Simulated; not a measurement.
# C₂H₆BN: single points with varied inputs

Aim: run C₂H₆BN under a spread of inputs, and see what each costs and gives.

Computed with an electronic-structure code, Gaussian basis. Level: the settings change from run to run.

**1. The molecule**

The geometry comes from an earlier relaxation with PBE0-D4 in a triple-zeta def2 set; it is a stationary point, not always the lowest conformer.

10 atoms, charge 0, spin multiplicity 1.

Atoms are counted from 1 here; the program's logs count them from 0.

Bond lengths: B1–C2 1.554 Å, B1–H5 1.196 Å, B1–H6 1.197 Å, C2–C3 1.494 Å, C2–H7 1.094 Å, C2–H8 1.110 Å, C3–N4 1.263 Å, C3–H9 1.095 Å, N4–H10 1.023 Å. Angles: C2–B1–H5 120.3°, C2–B1–H6 120.2°, H5–B1–H6 119.3°, B1–C2–C3 115.9°, B1–C2–H7 114.4°, B1–C2–H8 99.0°, C3–C2–H7 112.1°, C3–C2–H8 108.0°, H7–C2–H8 105.8°, C2–C3–N4 127.7°, C2–C3–H9 115.2°, N4–C3–H9 117.1°, C3–N4–H10 110.8°.

Geometry (Å):

```csv
atom,x (Å),y (Å),z (Å)
B1,-1.2991,0.6154,-0.5316
C2,-0.2017,-0.4403,-0.2203
C3,0.8246,-0.0378,0.7875
N4,2.0792,-0.0218,0.6470
H5,-1.9016,0.5738,-1.5634
H6,-1.5967,1.4349,0.2881
H7,0.2485,-0.8988,-1.1055
H8,-0.8406,-1.2259,0.2353
H9,0.4258,0.3082,1.7472
H10,2.3446,-0.3590,-0.2812
```

**2. rPW86-PBE/x2c-TZVPPall**

This run has atoms shaken by 0.03 Å, density fitting with def2-universal-jkfit, rVV10 dispersion.

The input, in.yaml:

```yaml
crystal:
  periodic: [false, false, false]
  atoms:
    - {symbol: B, position_ang: [-1.229055, 0.608645, -0.507366]}
    - {symbol: C, position_ang: [-0.158984, -0.406973, -0.200996]}
    - {symbol: C, position_ang: [0.841642, -0.030993, 0.776081]}
    - {symbol: N, position_ang: [2.117719, -0.062685, 0.622327]}
    - {symbol: H, position_ang: [-1.936909, 0.553778, -1.579624]}
    - {symbol: H, position_ang: [-1.549578, 1.410502, 0.261139]}
    - {symbol: H, position_ang: [0.282788, -0.920847, -1.076379]}
    - {symbol: H, position_ang: [-0.833372, -1.213395, 0.222760]}
    - {symbol: H, position_ang: [0.403062, 0.294103, 1.724939]}
    - {symbol: H, position_ang: [2.360995, -0.390423, -0.301785]}
basis:
  gaussian: {orbitals: x2c-TZVPPall, fitting: {mean_field: def2-universal-jkfit}}
hamiltonian: {xc: {name: rPW86-PBE}, dispersion: rvv10}
```

Started as:

```bash
$ dft run in.yaml --threads 2 --pin off --events-out ev --progress --plain --max-ram 4352MiB
```

Standard output:

```text
Functional definition: rPW86-PBE+rVV10
  name "rPW86-PBE+rVV10"
  cite "Murray, Lee & Langreth, J. Chem. Theory Comput. 5, 2754 (2009) doi:10.1021/ct900365q"
  cite "Perdew, Burke & Ernzerhof, Phys. Rev. Lett. 77, 3865 (1996) doi:10.1103/PhysRevLett.77.3865"
  cite "Vydrov & Van Voorhis, J. Chem. Phys. 133, 244103 (2010) doi:10.1063/1.3521275"
  cite "Sabatini, Gorni & de Gironcoli, Phys. Rev. B 87, 041108(R) (2013) doi:10.1103/PhysRevB.87.041108"
  parent "pbe"
  exchange = rpw86_x
  correlation = pbe_c + rvv10(6.3, 0.0093)
410 factors; integrals over basis functions are off by at most 1.0e0 eV
mean field evaluation 1: about -4334.5338 eV, gradient 7.5e1 eV
mean field evaluation 2: about -4275.4867 eV, gradient 1.4e2 eV
mean field evaluation 4: about -4346.5256 eV, gradient 1.4e1 eV
mean field evaluation 8: about -4347.2303 eV, gradient 1.9e-1 eV
mean field evaluation 16: about -4347.2356 eV, gradient 5.0e-5 eV
mean field -4347.23556453 eV, -159.7579603344 hartree, gradient 5.0e-5 eV, S^2 0.000000; 0 other end points of the search recorded, 0 dependent functions left out
reference -4347.23567737 eV, -159.7579644810 hartree; 15, 15 occupied and 193, 193 virtual orbitals, 410 factors
Total energy: -4347.23567737 eV, -159.7579644810 hartree
Relativity: scalar
```

Wall time 7 s (2 threads of Arm Neoverse V1, shared host).

**3. PBE-QIDH/cc-pVTZ**

Options: atoms shaken by 0.03 Å, the search for lower states set to full.

The input, in.yaml:

```yaml
crystal:
  periodic: [false, false, false]
  atoms:
    - {symbol: B, position_ang: [-1.303457, 0.675336, -0.513865]}
    - {symbol: C, position_ang: [-0.136986, -0.457501, -0.214694]}
    - {symbol: C, position_ang: [0.812459, -0.024211, 0.744177]}
    - {symbol: N, position_ang: [2.051979, 0.018272, 0.674430]}
    - {symbol: H, position_ang: [-1.905140, 0.569185, -1.645117]}
    - {symbol: H, position_ang: [-1.537328, 1.395436, 0.322238]}
    - {symbol: H, position_ang: [0.212175, -0.925163, -1.101315]}
    - {symbol: H, position_ang: [-0.775321, -1.190625, 0.281611]}
    - {symbol: H, position_ang: [0.430777, 0.321893, 1.741545]}
    - {symbol: H, position_ang: [2.366434, -0.348819, -0.258260]}
basis:
  gaussian: {orbitals: cc-pVTZ}
hamiltonian: {xc: {name: PBE-QIDH}}
scf: {lower_state_search: full}
```

The command is unchanged.

Standard output (excerpt; [...] marks lines left out):

```text
Functional definition: PBE-QIDH
  name "PBE-QIDH"
  cite "Brémond, Sancho-García, Pérez-Jiménez & Adamo, J. Chem. Phys. 141, 031101 (2014) doi:10.1063/1.4890314"
  cite "Perdew, Burke & Ernzerhof, Phys. Rev. Lett. 77, 3865 (1996) doi:10.1103/PhysRevLett.77.3865"
[...]
1157 factors; integrals over basis functions are off by at most 1.1e-3 eV
[...]
mean field -4325.21979595 eV, -158.9488957619 hartree, gradient 4.4e-6 eV, S^2 0.000000; 0 other end points of the search recorded, 0 dependent functions left out
4 core orbitals not correlated: weight in the atoms' cores, before any rotation towards them, 1.000 or more for the frozen orbitals, at most 0.000 for the correlated occupied ones
reference -4325.21980745 eV, -158.9488961846 hartree; 11, 11 occupied and 189, 189 virtual orbitals, 1157 factors
second order -19.53087170 eV of doubles, -0.00000000 eV of singles
Total energy: -4331.73009802 eV, -159.1881449501 hartree
```

Wall time 5.5 s (2 threads of Arm Neoverse V1, shared host).

**4. B2GP-PLYP/6-31++G****

This run has a point charge of 0.50 e beside it, high accuracy.

The input, in.yaml:

```yaml
crystal:
  periodic: [false, false, false]
  atoms:
    - {symbol: B, position_ang: [-1.299125, 0.615417, -0.531620]}
    - {symbol: C, position_ang: [-0.201679, -0.440320, -0.220301]}
    - {symbol: C, position_ang: [0.824616, -0.037812, 0.787514]}
    - {symbol: N, position_ang: [2.079204, -0.021752, 0.646961]}
    - {symbol: H, position_ang: [-1.901598, 0.573751, -1.563423]}
    - {symbol: H, position_ang: [-1.596741, 1.434943, 0.288129]}
    - {symbol: H, position_ang: [0.248542, -0.898794, -1.105484]}
    - {symbol: H, position_ang: [-0.840640, -1.225855, 0.235265]}
    - {symbol: H, position_ang: [0.425752, 0.308175, 1.747162]}
    - {symbol: H, position_ang: [2.344570, -0.358951, -0.281203]}
basis:
  gaussian: {orbitals: "6-31++G**", point_charges: [{charge: 0.50, position_ang: [5.317, 0.125, -0.353]}]}
hamiltonian: {xc: {name: B2GP-PLYP}}
accuracy: high
output: {forces: true}
```

The command is unchanged.

Standard output (excerpt; [...] marks lines left out):

```text
Functional definition: B2GP-PLYP
  name "B2GP-PLYP"
  cite "Karton, Tarnopolsky, Lamère, Schatz & Martin, J. Phys. Chem. A 112, 12868 (2008) doi:10.1021/jp801805p"
  cite "Becke, Phys. Rev. A 38, 3098 (1988) doi:10.1103/PhysRevA.38.3098"
  cite "Lee, Yang & Parr, Phys. Rev. B 37, 785 (1988) doi:10.1103/PhysRevB.37.785"
[...]
2473 factors; integrals over basis functions are off by at most 3.4e-9 eV
[...]
mean field -4325.36741296 eV, -158.9543205869 hartree, gradient 2.7e-8 eV, S^2 0.000000; 0 other end points of the search recorded, 0 dependent functions left out
4 core orbitals not correlated: weight in the atoms' cores, before any rotation towards them, 1.000 or more for the frozen orbitals, at most 0.000 for the correlated occupied ones
reference -4325.36743544 eV, -158.9543214132 hartree; 11, 11 occupied and 97, 97 virtual orbitals, 2473 factors
[...]
Atom 0 at    -1.299125     0.615417    -0.531620 Å, force    -0.351904     0.363750    -0.113272 eV/Å
Atom 1 at    -0.201679    -0.440320    -0.220301 Å, force     0.046638    -0.391052    -0.000972 eV/Å
Atom 2 at     0.824616    -0.037812     0.787514 Å, force    -1.135055     0.086807     0.302792 eV/Å
Atom 3 at     2.079204    -0.021752     0.646961 Å, force     1.433765     0.055593    -0.162574 eV/Å
Atom 4 at    -1.901598     0.573751    -1.563423 Å, force     0.102954    -0.007152     0.178621 eV/Å
Atom 5 at    -1.596741     1.434943     0.288129 Å, force     0.054522    -0.126750    -0.127735 eV/Å
Atom 6 at     0.248542    -0.898794    -1.105484 Å, force    -0.011682     0.043585     0.048378 eV/Å
Atom 7 at    -0.840640    -1.225855     0.235265 Å, force     0.080958     0.066697    -0.045770 eV/Å
Atom 8 at     0.425752     0.308175     1.747162 Å, force     0.120520    -0.054271    -0.134410 eV/Å
Atom 9 at     2.344570    -0.358951    -0.281203 Å, force    -0.260759    -0.067499    -0.067503 eV/Å
Dipole moment:    -0.616760    -0.209792    -0.261459 e Å
```

Run time: 22 s. Hardware: 2 threads of Arm Neoverse V1, shared host; peak memory 0.56 GiB.

Largest force 1.444 eV/Å, dipole 3.37 D.

**5. BLYP/cc-pVTZ**

Options: atoms shaken by 0.15 Å, D3(BJ) dispersion.

The input, in.yaml:

```yaml
crystal:
  periodic: [false, false, false]
  atoms:
    - {symbol: B, position_ang: [-1.138765, 0.445315, -0.323056]}
    - {symbol: C, position_ang: [-0.052023, -0.438329, -0.279335]}
    - {symbol: C, position_ang: [0.682758, -0.240415, 1.141287]}
    - {symbol: N, position_ang: [1.961781, 0.024485, 0.690713]}
    - {symbol: H, position_ang: [-1.827819, 0.860924, -1.655495]}
    - {symbol: H, position_ang: [-1.610326, 1.441069, 0.359142]}
    - {symbol: H, position_ang: [0.469878, -0.716563, -0.989623]}
    - {symbol: H, position_ang: [-0.974002, -1.174553, -0.093254]}
    - {symbol: H, position_ang: [0.227243, 0.631984, 1.807500]}
    - {symbol: H, position_ang: [2.351671, -0.491937, -0.203825]}
basis:
  gaussian: {orbitals: cc-pVTZ}
hamiltonian: {xc: {name: BLYP}, dispersion: d3bj}
output: {forces: true}
```

The command is unchanged.

Standard output (excerpt; [...] marks lines left out):

```text
Functional definition: BLYP
  name "BLYP"
  cite "Becke, Phys. Rev. A 38, 3098 (1988) doi:10.1103/PhysRevA.38.3098"
  cite "Lee, Yang & Parr, Phys. Rev. B 37, 785 (1988) doi:10.1103/PhysRevB.37.785"
[...]
1075 factors; their error is unknown
[...]
mean field -4331.92201675 eV, -159.1951978335 hartree, gradient 1.1e-5 eV, S^2 0.000000; 0 other end points of the search recorded, 0 dependent functions left out
[...]
reference -4331.92236254 eV, -159.1952105409 hartree; 15, 15 occupied and 189, 189 virtual orbitals, 1075 factors
Total energy: -4332.31752334 eV, -159.2097324324 hartree
Atom 0 at    -1.138765     0.445315    -0.323056 Å, force    -4.732000     6.256000    -3.599051 eV/Å
Atom 1 at    -0.052023    -0.438329    -0.279335 Å, force    -4.863112    -0.425091     9.938644 eV/Å
Atom 2 at     0.682758    -0.240415     1.141287 Å, force     3.754937     3.120451    -5.291613 eV/Å
Atom 3 at     1.961781     0.024485     0.690713 Å, force    -0.800156    -1.006933     2.299854 eV/Å
Atom 4 at    -1.827819     0.860924    -1.655495 Å, force     1.331853    -1.380797     2.201639 eV/Å
Atom 5 at    -1.610326     1.441069     0.359142 Å, force     0.664489    -2.014941     0.086603 eV/Å
Atom 6 at     0.469878    -0.716563    -0.989623 Å, force     4.831169    -3.005793    -6.639527 eV/Å
Atom 7 at    -0.974002    -1.174553    -0.093254 Å, force     0.496230     0.004560    -0.345931 eV/Å
Atom 8 at     0.227243     0.631984     1.807500 Å, force     0.898258    -2.231930    -0.501404 eV/Å
Atom 9 at     2.351671    -0.491937    -0.203825 Å, force    -1.581667     0.684473     1.850785 eV/Å
Dipole moment:    -0.073159    -0.360510    -0.048448 e Å
```

Wall time 3 s (2 threads of Arm Neoverse V1, shared host).

Largest force 11.073 eV/Å, dipole 1.78 D.

(Continued in part 2 of 2.)
